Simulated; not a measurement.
# [MnCl4]- (quintet): single points with varied inputs

Aim: run [MnCl4]- (quintet) under a spread of inputs, and see what each costs and gives.

Program: an electronic-structure code, Gaussian basis. Level of theory: the settings change from run to run. These are calculated values, not measurements.

**1. The relaxed structure**

The geometry comes from an earlier relaxation with PBE-D4/def2-SVPD; it is a stationary point.

5 atoms, charge -1, spin multiplicity 5.

Atoms are counted from 1 here; the program's logs count them from 0.

Bond lengths: Mn1–Cl2 2.247 Å, Mn1–Cl3 2.247 Å, Mn1–Cl4 2.247 Å, Mn1–Cl5 2.247 Å. Angles: Cl2–Mn1–Cl3 98.5°, Cl2–Mn1–Cl4 134.8°, Cl2–Mn1–Cl5 98.5°, Cl3–Mn1–Cl4 98.5°, Cl3–Mn1–Cl5 134.8°, Cl4–Mn1–Cl5 98.5°.

**2. HSE06/def2-TZVPD**

Options: coordinates scaled by 1.05, density fitting with def2-universal-jkfit.

in.yaml reads:

```yaml
crystal:
  periodic: [false, false, false]
  atoms:
    - {symbol: Mn, position_ang: [-0.000014, -0.000009, 0.000003]}
    - {symbol: Cl, position_ang: [0.269482, -0.458555, 2.298197]}
    - {symbol: Cl, position_ang: [2.253029, 0.454712, -0.530633]}
    - {symbol: Cl, position_ang: [-1.007939, 1.734159, -1.241496]}
    - {symbol: Cl, position_ang: [-1.514548, -1.730318, -0.526082]}
basis:
  gaussian: {orbitals: def2-TZVPD, fitting: {mean_field: def2-universal-jkfit}}
total_charge: -1
magnetization: {spin_polarized: true, initial_magnetization: 4}
hamiltonian: {xc: {name: HSE06}}
```

Command:

```console
dft run in.yaml --threads 4 --pin off --events-out ev --progress --plain --max-ram 8704MiB
```

The log of the run:

```text
Functional definition: HSE06
  name "HSE06"
  cite "Heyd, Scuseria & Ernzerhof, J. Chem. Phys. 118, 8207 (2003) doi:10.1063/1.1564060"
  cite "Krukau, Vydrov, Izmaylov & Scuseria, J. Chem. Phys. 125, 224106 (2006) doi:10.1063/1.2404663"
  cite "Heyd & Scuseria, J. Chem. Phys. 120, 7274 (2004) doi:10.1063/1.1668634"
  cite "Ernzerhof & Perdew, J. Chem. Phys. 109, 3313 (1998) doi:10.1063/1.476928"
  cite "Perdew, Burke & Ernzerhof, Phys. Rev. Lett. 77, 3865 (1996) doi:10.1103/PhysRevLett.77.3865"
  parent pbe
  parameter a = 0.25
  parameter omega = 0.11/bohr
  # The whole range is PBE's own exchange, as in plane waves. The composition of these papers is wPBEh.
  exchange = pbe_x - a*pbe_x_sr(omega) + a*exact_x_sr(omega)
  correlation = pbe_c
776 factors; integrals over basis functions are off by at most 3.1e-1 eV
776 factors; integrals over basis functions are off by at most 2.2e-7 eV
mean field evaluation 1: about -81393.8583 eV, gradient 2.9e1 eV
mean field evaluation 2: about -81169.9426 eV, gradient 2.8e2 eV
mean field evaluation 4: about -81397.5021 eV, gradient 2.2e0 eV
mean field evaluation 8: about -81397.6417 eV, gradient 3.5e-1 eV
mean field evaluation 16: about -81397.6438 eV, gradient 4.2e-4 eV
mean field -81397.64384338 eV, -2991.3082379396 hartree, gradient 3.0e-5 eV, S^2 6.255066; 3 other end points of the search recorded, 0 dependent functions left out
reference -81397.64391592 eV, -2991.3082406054 hartree; 49, 45 occupied and 183, 187 virtual orbitals, 776 factors
Total energy: -81397.64391592 eV, -2991.3082406054 hartree
```

It took 16 s on 4 threads of Arm Neoverse V1, shared host; peak memory 1.4 GiB.

⟨S²⟩ 6.255. The spin excess of 0.26 shows a contaminated determinant.

**3. B3LYP/def2-mTZVPP**

This run has charge 0, multiplicity 2.

in.yaml reads:

```yaml
crystal:
  periodic: [false, false, false]
  atoms:
    - {symbol: Mn, position_ang: [-0.000013, -0.000008, 0.000003]}
    - {symbol: Cl, position_ang: [0.256650, -0.436719, 2.188759]}
    - {symbol: Cl, position_ang: [2.145742, 0.433059, -0.505365]}
    - {symbol: Cl, position_ang: [-0.959942, 1.651580, -1.182377]}
    - {symbol: Cl, position_ang: [-1.442427, -1.647922, -0.501031]}
basis:
  gaussian: {orbitals: def2-mTZVPP}
magnetization: {spin_polarized: true, initial_magnetization: 1}
hamiltonian: {xc: {name: B3LYP}}
scf: {omitted_lower_state_checks: [starts]}
```

Same command.

The log of the run:

```text
Functional definition: B3LYP
  name "B3LYP"
  cite "Stephens, Devlin, Chabalowski & Frisch, J. Phys. Chem. 98, 11623 (1994) doi:10.1021/j100096a001"
  cite "Becke, Phys. Rev. A 38, 3098 (1988) doi:10.1103/PhysRevA.38.3098"
  cite "Lee, Yang & Parr, Phys. Rev. B 37, 785 (1988) doi:10.1103/PhysRevB.37.785"
  cite "Vosko, Wilk & Nusair, Can. J. Phys. 58, 1200 (1980) doi:10.1139/p80-159"
  parameter a0 = 0.2
  parameter ax = 0.72
  parameter ac = 0.81
  exchange = (1 - a0 - ax)*slater_x + ax*b88_x + a0*exact_x
  correlation = (1 - ac)*vwn_rpa_c + ac*lyp_c
these checks for a lower state are left out or cut short: starts
1316 factors; integrals over basis functions are off by at most 1.7e-4 eV
mean field evaluation 1: about -81415.6057 eV, gradient 1.0e1 eV
mean field evaluation 2: about -81415.5531 eV, gradient 1.3e1 eV
mean field evaluation 4: about -81416.1678 eV, gradient 7.2e-1 eV
mean field evaluation 8: about -81416.2086 eV, gradient 8.6e-1 eV
mean field evaluation 16: about -81416.5133 eV, gradient 9.1e-2 eV
mean field -81416.51554623 eV, -2992.0017602276 hartree, gradient 4.3e-6 eV, S^2 1.716777; 0 other end points of the search recorded, 0 dependent functions left out
reference -81416.51584531 eV, -2992.0017712188 hartree; 47, 46 occupied and 94, 95 virtual orbitals, 1316 factors
Total energy: -81416.51584531 eV, -2992.0017712188 hartree
Checks for a lower state left out: starts
```

It took 16 s on 4 threads of Arm Neoverse V1, shared host; peak memory 0.67 GiB.

⟨S²⟩ 1.717. The spin excess of 0.97 shows a contaminated determinant.

**4. r2SCANh/def2-TZVP**

Options: D3(BJ) with three-body dispersion.

in.yaml, as its differences from that of step 3:

```diff
@@ -9,5 +9,6 @@
 basis:
-  gaussian: {orbitals: def2-mTZVPP}
-magnetization: {spin_polarized: true, initial_magnetization: 1}
-hamiltonian: {xc: {name: B3LYP}}
-scf: {omitted_lower_state_checks: [starts]}
+  gaussian: {orbitals: def2-TZVP}
+total_charge: -1
+magnetization: {spin_polarized: true, initial_magnetization: 4}
+hamiltonian: {xc: {name: r2SCANh}, dispersion: d3bjatm}
+output: {forces: true}
```

Same command.

The log of the run:

```text
Functional definition: r2SCANh
  name "r2SCANh"
  cite "Bursch, Neugebauer, Ehlert & Grimme, J. Chem. Phys. 156, 134105 (2022) doi:10.1063/5.0086040"
  cite "Furness, Kaplan, Ning, Perdew & Sun, J. Phys. Chem. Lett. 11, 8208 (2020) doi:10.1021/acs.jpclett.0c02405"
  cite "Furness, Kaplan, Ning, Perdew & Sun, J. Phys. Chem. Lett. 11, 9248 (2020) doi:10.1021/acs.jpclett.0c03077"
  parent r2scan
  parameter a = 0.1
  parameter k0 = 0.174
  parameter k1 = 0.065
  parameter a1 = 4.9479
  exchange = (1 - a)*r2scan_x(k0 = k0, k1 = k1, a1 = a1) + a*exact_x
  correlation = r2scan_c
1491 factors; their error is unknown
mean field evaluation 1: about -81415.3032 eV, gradient 1.9e1 eV
mean field evaluation 2: about -81361.7838 eV, gradient 1.5e2 eV
mean field evaluation 4: about -81417.0806 eV, gradient 4.1e0 eV
mean field evaluation 8: about -81417.1907 eV, gradient 1.9e-1 eV
mean field evaluation 16: about -81417.2833 eV, gradient 3.2e-4 eV
mean field -81417.28334695 eV, -2992.0299763835 hartree, gradient 3.9e-5 eV, S^2 6.130999; 2 other end points of the search recorded, 0 dependent functions left out
the calculation of the forces begins
reference -81417.28335785 eV, -2992.0299767841 hartree; 49, 45 occupied and 144, 148 virtual orbitals, 1491 factors
Total energy: -81417.35376456 eV, -2992.0325641830 hartree
Atom 0 at    -0.000013    -0.000008     0.000003 Å, force     0.000087     0.000062     0.000010 eV/Å
Atom 1 at     0.256650    -0.436719     2.188759 Å, force    -0.013585     0.021339    -0.233748 eV/Å
Atom 2 at     2.145742     0.433059    -0.505365 Å, force    -0.224284    -0.021003     0.067030 eV/Å
Atom 3 at    -0.959942     1.651580    -1.182377 Å, force     0.107659    -0.184057     0.098966 eV/Å
Atom 4 at    -1.442427    -1.647922    -0.501031 Å, force     0.130123     0.183659     0.067742 eV/Å
Dipole moment:    -0.000003     0.000002    -0.000001 e Å
```

It took 17 s on 4 threads of Arm Neoverse V1, shared host; peak memory 1.1 GiB.

Largest force 0.235 eV/Å, ⟨S²⟩ 6.131. The spin excess of 0.13 shows a contaminated determinant.

**5. revPBE0/def2-SVP**

This run has atoms shaken by 0.15 Å, a point charge of 1.00 e beside it.

in.yaml reads:

```yaml
crystal:
  periodic: [false, false, false]
  atoms:
    - {symbol: Mn, position_ang: [-0.042164, 0.130886, -0.219997]}
    - {symbol: Cl, position_ang: [0.357749, -0.407504, 2.511263]}
    - {symbol: Cl, position_ang: [2.002838, 0.369374, -0.581519]}
    - {symbol: Cl, position_ang: [-0.994787, 1.812112, -1.161136]}
    - {symbol: Cl, position_ang: [-1.293138, -1.488948, -0.480630]}
basis:
  gaussian: {orbitals: def2-SVP, point_charges: [{charge: 1.00, position_ang: [6.192, -0.378, -0.978]}]}
total_charge: -1
magnetization: {spin_polarized: true, initial_magnetization: 4}
hamiltonian: {xc: {name: revPBE0}}
output: {forces: true}
```

Launched as before.

The log of the run:

```text
Functional definition: revPBE0
  name "revPBE0"
  cite "Zhang & Yang, Phys. Rev. Lett. 80, 890 (1998) doi:10.1103/PhysRevLett.80.890"
  cite "Adamo & Barone, J. Chem. Phys. 110, 6158 (1999) doi:10.1063/1.478522"
  cite "Perdew, Burke & Ernzerhof, Phys. Rev. Lett. 77, 3865 (1996) doi:10.1103/PhysRevLett.77.3865"
  parameter a = 0.25
  parameter kappa = 1.245
  parameter beta = 0.06672455060314922
  exchange = (1 - a)*pbe_x(kappa = kappa, mu = beta*pi^2/3) + a*exact_x
  correlation = pbe_c(beta = beta)
997 factors; integrals over basis functions are off by at most 7.3e-4 eV
mean field evaluation 1: about -81386.1276 eV, gradient 2.3e1 eV
mean field evaluation 2: about -81188.4147 eV, gradient 2.0e2 eV
mean field evaluation 4: about -81388.8402 eV, gradient 6.4e0 eV
mean field evaluation 8: about -81389.1732 eV, gradient 4.2e-1 eV
mean field evaluation 16: about -81389.3054 eV, gradient 1.5e-2 eV
mean field evaluation 32: about -81389.3055 eV, gradient 1.8e-4 eV
mean field -81389.30545846 eV, -2991.0018079457 hartree, gradient 2.5e-5 eV, S^2 6.231446; 6 other end points of the search recorded, 0 dependent functions left out
the calculation of the forces begins
reference -81389.30552502 eV, -2991.0018103918 hartree; 49, 45 occupied and 54, 58 virtual orbitals, 997 factors
Total energy: -81389.30552502 eV, -2991.0018103918 hartree
Atom 0 at    -0.042164     0.130886    -0.219997 Å, force    -0.226440     0.239656     2.953459 eV/Å
Atom 1 at     0.357749    -0.407504     2.511263 Å, force    -0.136668     0.299667    -1.446604 eV/Å
Atom 2 at     2.002838     0.369374    -0.581519 Å, force     2.959594     0.427398    -0.615550 eV/Å
Atom 3 at    -0.994787     1.812112    -1.161136 Å, force    -0.495387     0.819652    -0.559169 eV/Å
Atom 4 at    -1.293138    -1.488948    -0.480630 Å, force    -1.672095    -1.843236    -0.422066 eV/Å
Dipole moment:    -0.398850     0.050319    -0.531799 e Å
```

It took 6.5 s on 4 threads of Arm Neoverse V1, shared host.

Largest force 3.053 eV/Å, ⟨S²⟩ 6.231. The spin excess of 0.23 shows a contaminated determinant.

**6. The runs in one table**

| level | charge | multiplicity | geometry | functions | energy (eV) | time |
| --- | --- | --- | --- | --- | --- | --- |
| HSE06/def2-TZVPD | -1 | 5 | scaled | 232 | -81397.644 | 16 s |
| B3LYP/def2-mTZVPP | 0 | 2 | relaxed | 141 | -81416.516 | 16 s |
| r2SCANh/def2-TZVP | -1 | 5 | relaxed | 193 | -81417.354 | 17 s |
| revPBE0/def2-SVP | -1 | 5 | shaken, point charge | 103 | -81389.306 | 6.5 s |

**7. What came out**

| quantity | value |
| --- | --- |
| runs | 4 |
| quickest | revPBE0/def2-SVP, 6.5 s |
| slowest | r2SCANh/def2-TZVP, 17 s |

The runs differ in state or geometry as well as level, so their energies can't be set against each other. Run time spans a factor of 3, from revPBE0/def2-SVP to r2SCANh/def2-TZVP. The jobs differ in tasks and options as well as level. At the PBE-D4/def2-SVPD geometry and in the same state, runs without warnings or point charges leave forces up to 0.24 eV/Å (r2SCANh/def2-TZVP).
